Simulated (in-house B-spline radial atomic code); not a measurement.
# Fm⁸³⁺: excited configurations

Aim: the energies of several excited configurations of Fm⁸³⁺ above a reference configuration, each from its own self-consistent run.

Method: Dirac-Hartree-Fock, average of configuration, Fermi nucleus, basis-set limit. Code: in-house B-spline radial atomic code version 1.

## (1) The atom as given

* element: fermium (Z = 100)
* charge: +83
* electrons: 17
* configuration: [Ne] 3s2 3p5
* Hamiltonian: Dirac-Coulomb
* nucleus: Fermi, rms radius 5.885 fm

Outer shells as boxes (Hund's rule):

[Ne] 3s2 3p5
```
[Ne] core
3s [↑↓]
3p [↑↓][↑↓][↑ ]
```

The boxes draw the filling by Hund's rule, which heavy ions in jj coupling don't follow; these runs average over all states of the configuration.

Settings of the run:

```ini
Z = 100
electrons = 17.0
configuration = [Ne] 3s2 3p5
hamiltonian = dirac
method = hf
spin_polarised = False
nucleus = fermi
rms_radius = 5.885171946257791
mass_number = 257
atomic_mass = 257.095105419
speed_of_light = 137.035999084
```

This reference run was done before. Its total energy is -25646.477422 hartree, and its levels are (the highest eight at most):

```tsv
orbital	occupation	energy (eV)	<r> (bohr)
1s1/2	2	-150982.8	0.01200
2s1/2	2	-35471.4	0.04904
2p1/2	2	-34609.7	0.03922
2p3/2	4	-28655.0	0.05025
3s1/2	2	-13990.9	0.1225
3p1/2	1.66667	-13655.7	0.1137
3p3/2	3.33333	-12053.6	0.1305
```

## (2) Configuration [Ne] 3s1 3p5 7g1

The settings differ from step 1 so:

```diff
@@ -2,3 +2,3 @@
 electrons = 17.0
-configuration = [Ne] 3s2 3p5
+configuration = [Ne] 3s1 3p5 7g1
 hamiltonian = dirac
```

Main fields of the result record, rounded:

```text
status: converged
scf [iteration, energy, orbital gradient]:
  - [1, -25142.4363631, 21.7]
  - [2, -25204.848911, 0.699]
  - [3, -25204.9189443, 0.336]
  - [4, -25204.9351332, 0.162]
  - [5, -25204.9399908, 0.00641]
  - [6, -25204.9399981, 7.57e-06]
  - [7, -25204.9399981, 6.51e-08]
energy [hartree]: {"total": -25204.9399981, "kinetic": 34439.564026, "nuclear": -61382.4439497, "coulomb": 1978.41157466, "exact_exchange": -240.471649054}
breit [hartree]: {"gaunt": 45.43546, "retardation": -4.101923, "frequency_dependence": -1.400443}
qed [hartree]: {"self_energy": 47.66627, "uehling": -13.72028, "wichmann_kroll": 0.7976426}
recoil [hartree]: 0.03526326
total_with_corrections [hartree]: -25130.2279999
orbitals [hartree, bohr; first row names the columns]:
  - ["name", "occ", "eps", "<r>"]
  - ["1s1/2", 2.0, -5557.7115, 0.012]
  - ["2s1/2", 2.0, -1310.708, 0.049036]
  - ["2p1/2", 2.0, -1279.7283, 0.039184]
  - ["2p3/2", 4.0, -1060.4572, 0.050199]
  - ["3s1/2", 1.0, -519.71774, 0.12206]
  - ["3p1/2", 1.6667, -506.88781, 0.11333]
  - ["3p3/2", 3.3333, -447.52988, 0.13008]
  - ["7g7/2", 0.44444, -72.690801, 0.74591]
  - ["7g9/2", 0.55556, -72.488941, 0.74856]
sum_r [bohr^k]: {"-1": 614.112, "1": 1.893163, "2": 0.7626047}
energy_minus_base [hartree]: 441.537424
energy_minus_base_with_corrections [hartree]: 440.184968
```

Wall time 0.46 s (1 thread, shared host).

energy_minus_base is the energy less that of the reference run.

## (3) [He] 2s2 2p5 3s2 3p5 7p1

The settings differ from step 2 so:

```diff
@@ -2,3 +2,3 @@
 electrons = 17.0
-configuration = [Ne] 3s1 3p5 7g1
+configuration = [He] 2s2 2p5 3s2 3p5 7p1
 hamiltonian = dirac
```

Results of the run:

```text
status: converged
scf [iteration, energy, orbital gradient]:
  - [1, -24536.2500803, 92.1]
  - [2, -24499.4967973, 23.0]
  - [3, -24597.8814261, 5.56]
  - [4, -24598.7545665, 2.97]
  - [5, -24599.0900213, 0.459]
  - [6, -24599.1277534, 0.232]
  - [7, -24599.133665, 0.0464]
  - [8, -24599.1340897, 0.0162]
  - [9, -24599.1341098, 0.00264]
  - [10, -24599.1341113, 0.000445]
  - [11, -24599.1341113, 8.79e-05]
  - [12, -24599.1341113, 1.58e-05]
  - [13, -24599.1341113, 3.46e-06]
  - [14, -24599.1341113, 9.87e-07]
energy [hartree]: {"total": -24599.1341113, "kinetic": 33799.123317, "nuclear": -60029.8351186, "coulomb": 1857.03559959, "exact_exchange": -225.457909373}
breit [hartree]: {"gaunt": 42.48726, "retardation": -3.779704, "frequency_dependence": -1.198317}
qed [hartree]: {"self_energy": 47.96323, "uehling": -13.9319, "wichmann_kroll": 0.8078505}
recoil [hartree]: 0.0359763
total_with_corrections [hartree]: -24526.7497105
orbitals [hartree, bohr; first row names the columns]:
  - ["name", "occ", "eps", "<r>"]
  - ["1s1/2", 2.0, -5572.3056, 0.011995]
  - ["2s1/2", 2.0, -1318.3755, 0.048873]
  - ["2p1/2", 1.6667, -1222.183, 0.036452]
  - ["2p3/2", 3.3333, -1003.3054, 0.047144]
  - ["3s1/2", 2.0, -521.84509, 0.12165]
  - ["3p1/2", 1.6667, -577.8293, 0.11538]
  - ["3p3/2", 3.3333, -516.1815, 0.13228]
  - ["7p1/2", 0.33333, -80.170741, 0.77278]
  - ["7p3/2", 0.66667, -76.205695, 0.81374]
sum_r [bohr^k]: {"-1": 600.5913, "1": 2.016252, "2": 0.861107}
energy_minus_base [hartree]: 1047.34331
energy_minus_base_with_corrections [hartree]: 1043.66326
```

It took 0.62 s on 1 thread, shared host.

Radial density 4πr²n(r) and radial functions P(r) = rR(r):

```tsv
r (bohr)	4πr²n	2p3/2	3p3/2	7p3/2
0.00125	46.84	0.0499	0.0104	0.0074
0.00188	72.51	0.1034	0.0216	0.0153
0.00282	104.8	0.2099	0.0436	0.0309
0.00423	137.8	0.4166	0.0859	0.0610
0.00636	158.4	0.8012	0.1628	0.1162
0.00955	153.3	1.4591	0.2878	0.2076
0.0144	131.6	2.4667	0.4561	0.3372
0.0216	133.5	3.6725	0.5788	0.4572
0.0324	159.5	4.5463	0.4104	0.4350
0.0487	127.1	4.1800	-0.4419	0.0817
0.0731	66.75	2.2231	-2.0096	-0.4888
0.110	73.22	0.0249	-3.1415	-0.4098
0.165	36.99	-0.6279	-2.3527	0.6129
0.248	2.847	-0.2344	-0.7045	0.0279
0.372	0.3229	-0.0201	-0.0585	-0.6453
0.559	0.9576	-0.0002	-0.0007	1.0379
0.840	2.102	-0.0001	0.0000	-1.4021
1.26	0.1954	0.0000	0.0000	-0.4817
1.90	2.282e-05	0.0000	0.0000	-0.0055
2.85	6.553e-11	0.0000	0.0000	0.0000
```

On the record's full grid the radial density has clear maxima near r = 0.0078, 0.032, 0.11, 0.56, 0.84 bohr.

## (4) Configuration [He] 2s2 2p5 3s2 3p5 5d1

The settings differ from step 3 so:

```diff
@@ -2,3 +2,3 @@
 electrons = 17.0
-configuration = [He] 2s2 2p5 3s2 3p5 7p1
+configuration = [He] 2s2 2p5 3s2 3p5 5d1
 hamiltonian = dirac
```

Results of the run:

```text
status: converged
scf [iteration, energy, orbital gradient]:
  - [1, -24606.8390544, 92.0]
  - [2, -24575.7458443, 22.4]
  - [3, -24668.5534909, 5.54]
  - [4, -24669.3684062, 2.98]
  - [5, -24669.6937745, 0.448]
  - [6, -24669.7294518, 0.232]
  - [7, -24669.7349638, 0.0463]
  - [8, -24669.7353743, 0.0155]
  - [9, -24669.7353932, 0.00254]
  - [10, -24669.7353945, 0.000461]
  - [11, -24669.7353945, 8.88e-05]
  - [12, -24669.7353945, 1.53e-05]
  - [13, -24669.7353945, 3.69e-06]
  - [14, -24669.7353945, 9.87e-07]
energy [hartree]: {"total": -24669.7353945, "kinetic": 33867.6159594, "nuclear": -60194.613595, "coulomb": 1882.93529219, "exact_exchange": -225.67305119}
breit [hartree]: {"gaunt": 42.50576, "retardation": -3.787092, "frequency_dependence": -1.196324}
qed [hartree]: {"self_energy": 47.95476, "uehling": -13.92982, "wichmann_kroll": 0.8077095}
recoil [hartree]: 0.03605041
total_with_corrections [hartree]: -24597.3443604
orbitals [hartree, bohr; first row names the columns]:
  - ["name", "occ", "eps", "<r>"]
  - ["1s1/2", 2.0, -5570.6063, 0.011995]
  - ["2s1/2", 2.0, -1316.6733, 0.048876]
  - ["2p1/2", 1.6667, -1220.5404, 0.036457]
  - ["2p3/2", 3.3333, -1001.6934, 0.047153]
  - ["3s1/2", 2.0, -520.36214, 0.12169]
  - ["3p1/2", 1.6667, -576.24278, 0.11542]
  - ["3p3/2", 3.3333, -514.63297, 0.13233]
  - ["5d3/2", 0.4, -149.61884, 0.38414]
  - ["5d5/2", 0.6, -147.13698, 0.3915]
sum_r [bohr^k]: {"-1": 602.2391, "1": 1.605087, "2": 0.3153966}
energy_minus_base [hartree]: 976.742027
energy_minus_base_with_corrections [hartree]: 973.068608
```

Run time: 0.73 s. Hardware: 1 thread, shared host.

## (5) [He] 2s2 2p5 3s2 3p5 7s1

The settings differ from step 4 so:

```diff
@@ -2,3 +2,3 @@
 electrons = 17.0
-configuration = [He] 2s2 2p5 3s2 3p5 5d1
+configuration = [He] 2s2 2p5 3s2 3p5 7s1
 hamiltonian = dirac
```

Results of the run:

```text
status: converged
scf [iteration, energy, orbital gradient]:
  - [1, -24539.6858663, 92.1]
  - [2, -24507.7646711, 22.5]
  - [3, -24601.4305743, 5.52]
  - [4, -24602.2457643, 2.97]
  - [5, -24602.5723403, 0.449]
  - [6, -24602.6082114, 0.232]
  - [7, -24602.6137523, 0.046]
  - [8, -24602.6141604, 0.0155]
  - [9, -24602.6141793, 0.00253]
  - [10, -24602.6141807, 0.00046]
  - [11, -24602.6141807, 8.86e-05]
  - [12, -24602.6141807, 1.52e-05]
  - [13, -24602.6141807, 3.67e-06]
  - [14, -24602.6141807, 9.81e-07]
energy [hartree]: {"total": -24602.6141807, "kinetic": 33810.5264094, "nuclear": -60045.048024, "coulomb": 1857.41331403, "exact_exchange": -225.505880219}
breit [hartree]: {"gaunt": 42.47492, "retardation": -3.776228, "frequency_dependence": -1.194462}
qed [hartree]: {"self_energy": 48.00769, "uehling": -13.9468, "wichmann_kroll": 0.8086232}
recoil [hartree]: 0.03603073
total_with_corrections [hartree]: -24530.2044048
orbitals [hartree, bohr; first row names the columns]:
  - ["name", "occ", "eps", "<r>"]
  - ["1s1/2", 2.0, -5572.295, 0.011995]
  - ["2s1/2", 2.0, -1318.3695, 0.048872]
  - ["2p1/2", 1.6667, -1222.1654, 0.036452]
  - ["2p3/2", 3.3333, -1003.2874, 0.047145]
  - ["3s1/2", 2.0, -521.82835, 0.12164]
  - ["3p1/2", 1.6667, -577.7951, 0.11538]
  - ["3p3/2", 3.3333, -516.14642, 0.13228]
  - ["7s1/2", 1.0, -81.007435, 0.77647]
sum_r [bohr^k]: {"-1": 600.7438, "1": 1.99263, "2": 0.8172939}
energy_minus_base [hartree]: 1043.86324
energy_minus_base_with_corrections [hartree]: 1040.20856
```

Wall time 0.54 s (1 thread, shared host).

## (6) [Ne] 3s1 3p5 6d1

The settings differ from step 5 so:

```diff
@@ -2,3 +2,3 @@
 electrons = 17.0
-configuration = [He] 2s2 2p5 3s2 3p5 7s1
+configuration = [Ne] 3s1 3p5 6d1
 hamiltonian = dirac
```

Results of the run:

```text
status: converged
scf [iteration, energy, orbital gradient]:
  - [1, -25171.9011011, 21.7]
  - [2, -25234.2449651, 0.7]
  - [3, -25234.3153086, 0.337]
  - [4, -25234.3315668, 0.162]
  - [5, -25234.336444, 0.00644]
  - [6, -25234.3364514, 7.75e-06]
  - [7, -25234.3364514, 6.46e-08]
energy [hartree]: {"total": -25234.3364514, "kinetic": 34471.6524079, "nuclear": -61453.4041335, "coulomb": 1988.07207654, "exact_exchange": -240.656802221}
breit [hartree]: {"gaunt": 45.48384, "retardation": -4.113493, "frequency_dependence": -1.400602}
qed [hartree]: {"self_energy": 47.66729, "uehling": -13.71986, "wichmann_kroll": 0.7976186}
recoil [hartree]: 0.03524829
total_with_corrections [hartree]: -25159.5864069
orbitals [hartree, bohr; first row names the columns]:
  - ["name", "occ", "eps", "<r>"]
  - ["1s1/2", 2.0, -5556.9966, 0.012]
  - ["2s1/2", 2.0, -1310.0595, 0.049038]
  - ["2p1/2", 2.0, -1279.0587, 0.039187]
  - ["2p3/2", 4.0, -1059.8139, 0.050203]
  - ["3s1/2", 1.0, -519.24298, 0.12208]
  - ["3p1/2", 1.6667, -506.39545, 0.11336]
  - ["3p3/2", 3.3333, -447.06754, 0.13011]
  - ["6d3/2", 0.4, -102.81804, 0.57566]
  - ["6d5/2", 0.6, -101.41364, 0.58434]
sum_r [bohr^k]: {"-1": 614.8216, "1": 1.726835, "2": 0.511819}
energy_minus_base [hartree]: 412.14097
energy_minus_base_with_corrections [hartree]: 410.826561
```

It took 0.41 s on 1 thread, shared host.

## (7) All configurations in order

| net move | configuration | energy above the reference (eV) | with Breit, QED, recoil (eV) | largest <r> (bohr) |
| --- | --- | --- | --- | --- |
| 3s → 6d | [Ne] 3s1 3p5 6d1 | 11214.9 | 11179.2 | 0.584 |
| 3s → 7g | [Ne] 3s1 3p5 7g1 | 12014.8 | 11978.0 | 0.749 |
| 2p → 5d | [He] 2s2 2p5 3s2 3p5 5d1 | 26578.5 | 26478.5 | 0.391 |
| 2p → 7s | [He] 2s2 2p5 3s2 3p5 7s1 | 28405.0 | 28305.5 | 0.776 |
| 2p → 7p | [He] 2s2 2p5 3s2 3p5 7p1 | 28499.7 | 28399.5 | 0.814 |

Quantum defects of the promoted electron, δ = n − ζ/√(−2ε) with ζ = 84 and ε its orbital energy in hartree:

| promotion | δ |
| --- | --- |
| 3s → 6d | 0.118 |
| 3s → 7g | 0.028 |
| 2p → 5d | 0.120 |
| 2p → 7s | 0.401 |
| 2p → 7p | 0.254 |

What this shows: At the bottom stands 3s → 6d (11214.9 eV), at the top 2p → 7p (28499.7 eV). 3 of them lie more than 2 % above the ionisation threshold that Koopmans' theorem gives (12053.6 eV), where such states can decay by emitting an electron. Of those tabulated, the defect is largest for 7s (0.40) and least for 7g (0.03); at this charge much of the defect is relativistic. Two partly filled shells share a symmetry and can mix in the average, which may lower the energy, for: 2p → 5d; 2p → 7s; 2p → 7p. These are averages over configurations, without correlation, not spectroscopic levels.
